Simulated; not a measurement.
# Ga2AsP: single points about a listed cell

Method: DFT PBEsol, scalar-relativistic, plane waves, PAW.

## (1) The starting structure

Symmetry: R3m, No. 160, trigonal system. Conventional cell: a = 3.930 Å, b = 3.930 Å, c = 19.252 Å, α = 90.00°, β = 90.00°, γ = 120.00°. Ga (site symmetry 3m) has 3 P at 2.39 Å and 1 As at 2.45 Å as nearest neighbours. Around Ga (site symmetry 3m) lie 1 P at 2.36 Å and 3 As at 2.42 Å. P (site symmetry 3m) is surrounded by 4 Ga at 2.36 to 2.39 Å. As (site symmetry 3m) has 4 Ga at 2.42 to 2.45 Å as nearest neighbours.

Coordinates:

```xyz
4
Lattice="1.9651 1.1346 6.4173 -1.9651 1.1346 6.4173 0.0000 -2.2691 6.4173" Properties=species:S:1:pos:R:3 pbc="T T T"
Ga    0.0000    0.0000   19.2047
Ga    0.0000    0.0000    9.6739
P     0.0000    0.0000   12.0328
As    0.0000    0.0000    2.4052
```

The structure comes from the Materials Project (structure only).

## (2) One atom moved

What differs from the listed cell: atom 1 (Ga) moved by 0.04 Å.

Contents of input.yaml:

```yaml
crystal:
  lattice:
    - [1.965109438, 1.134556463, 6.4172648725]
    - [-1.965109438, 1.134556463, 6.4172648725]
    - [0.0, -2.2691129261, 6.4172648725]
  atoms:
    - { symbol: Ga, position: [1.009005444, 0.986105956, 0.9975557] }
    - { symbol: Ga, position: [0.50249104, 0.50249104, 0.50249104] }
    - { symbol: P, position: [0.62501978, 0.62501978, 0.62501978] }
    - { symbol: As, position: [0.12493347, 0.12493347, 0.12493347] }
basis:
  ecutwfc: 420
kpoints:
  mp_grid: { grid: [9, 9, 9] }
hamiltonian:
  xc: pbesol
scf:
  occupations: { method: gaussian, width: 0.02 }
output:
  forces: true
  stress: true
  eigenvalues: true
```

Q: Estimate wall time and peak memory on 1 thread of an Arm CPU, shared host.

About 2.9 min, with a peak of 0.89 GiB.
